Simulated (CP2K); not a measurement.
# C2H5Br (SMILES CCBr): GFN0-xTB

Wanted: energy and forces of C2H5Br. 

The results are computed with CP2K 2026.2.

**The experiment to reproduce.**

NIST CCCBDB quotes, for the gas: dipole moment 2.03 D.

The runs below try to reproduce these values; the comparison stands at the end.

### 1 The structure to begin with

The species is C2H5Br (8 atoms), typed as a singlet with charge 0. SMILES: `CCBr`. Geometry: relaxed at PBE0-D4/def2-TZVP.

Bond lengths: C1–C2 1.506 Å, C2–Br3 1.950 Å, C1–H4 1.095 Å, C1–H5 1.091 Å, C1–H6 1.091 Å, C2–H7 1.088 Å, C2–H8 1.088 Å. Some angles: C1–C2–Br3 111.6°, C1–C2–H7 112.5°, C1–C2–H8 112.5°, Br3–C2–H7 105.3°, Br3–C2–H8 105.3°, C2–C1–H4 109.4°, C2–C1–H5 111.3°, C2–C1–H6 111.3°, H7–C2–H8 109.2°, H4–C1–H5 108.3°.

### 2 Energy and gradient at GFN0-xTB

Contents of mol.inp:

```
&global
 project mol
 run_type ENERGY_FORCE
 print_level MEDIUM
&end
&force_eval
 method QUICKSTEP
 &dft
  ! Quickstep
  &qs
   method XTB
   eps_default 1.0E-10
   &xtb
    gfn_type 0
    check_atomic_charges F
   &end
  &end
  &poisson
   periodic NONE
   poisson_solver ANALYTIC
  &end
  ! SCF settings
  &scf
   scf_guess ATOMIC
   eps_scf 1.0E-07
   max_scf 150
   added_mos 8
   &diagonalization
    algorithm STANDARD
   &end
   &mixing
    method DIRECT_P_MIXING
    alpha 0.4
   &end
  &end
  &print
   &moments
    periodic F
    reference COM
    max_moment 1
   &end
   &mo ON
    energies T
    occupation_numbers T
    ndigits 6
    &each
     qs_scf 0
    &end
    add_last NUMERIC
   &end
   &hirshfeld OFF
   &end
  &end
 &end
 &subsys
  ! box in angstrom
  &cell
   abc 13.4 12.7 12.2
   periodic NONE
  &end
  &coord
   SCALED T
   C    0.44602612   0.54847244   0.47670082
   C    0.49618284   0.45167717   0.52188934
   Br   0.62689179   0.48441732   0.58335656
   H    0.37310821   0.52692126   0.44305328
   H    0.49020522   0.58392913   0.41129918
   H    0.43455597   0.60746457   0.54045492
   H    0.51004851   0.39253543   0.45918443
   H    0.45425000   0.41613386   0.58870082
  &end
 &end
 ! extra output
 &print
  &forces ON
  &end
 &end
&end
```

Launch:

```bash
$ OMP_NUM_THREADS=1 cp2k.psmp -i mol.inp -o mol.out
```

Log:

```text
CP2K| version string:                                       CP2K version 2026.2
 CP2K| Input file name                                                   mol.inp

 GLOBAL| Basis set file name                                           BASIS_SET
 GLOBAL| Potential file name                                           POTENTIAL
 GLOBAL| Coordinate file name                                      __STD_INPUT__
 GLOBAL| Method name                                                        CP2K
 GLOBAL| Project name                                                        mol
 GLOBAL| Run type                                                   ENERGY_FORCE
 GLOBAL| FFT library                                                       FFTW3
 GLOBAL| Diagonalization library                                       ScaLAPACK
 GLOBAL| Global print level                                               MEDIUM
 GLOBAL| Total number of message passing processes                             1
 GLOBAL| Number of threads for this process                                    1
 GLOBAL| CPU model name                          Intel(R) Xeon(R) Platinum 8488C

[... 38 lines left out ...]
 xTB| tblite SCC mixer max weight:                                     1.000E+05
[... 121 lines left out ...]
  Core Hamiltonian energy:                                    -10.74681076222905
[... 1 line left out ...]
  SRB Correction energy:                                        0.00000000000000
[... 1 line left out ...]
  Dispersion energy:                                           -0.00139489823533
[... 13 lines left out ...]
 TB_DIPOLE| Dipole type                                             non-periodic
[... 1 line left out ...]
 TB_DIPOLE| Moment [a.u.]          -0.68059853      -0.11015155      -0.30115190
[... 1 line left out ...]
 TB_DIPOLE| Derivative [a.u.]       0.00000000       0.00000000       0.00000000
[... 58 lines left out ...]
 -------------------------------------------------------------------------------
```

Run time: 1.1 s. Hardware: 1 thread of Intel Xeon Platinum 8488C (Sapphire Rapids), shared host; peak memory 0.19 GiB.

### 3 Results

Level: GFN0-xTB.

| quantity | value |
| --- | --- |
| total energy | -10.66359 Eh |
| dipole moment (from atomic charges alone) | 1.91 D |
| HOMO energy | -11.35 eV |
| LUMO energy | -6.80 eV |
| HOMO–LUMO gap | 4.55 eV |
| dispersion energy | -3.66 kJ/mol |
| largest force on an atom | 0.390 eV/Å |

The largest force is 0.39 eV/Å: the shape isn't a stationary point for this species at this level. Experiment gives 2.03 D for the dipole moment (NIST CCCBDB), so the computed value is 0.12 D (6 %) too low.
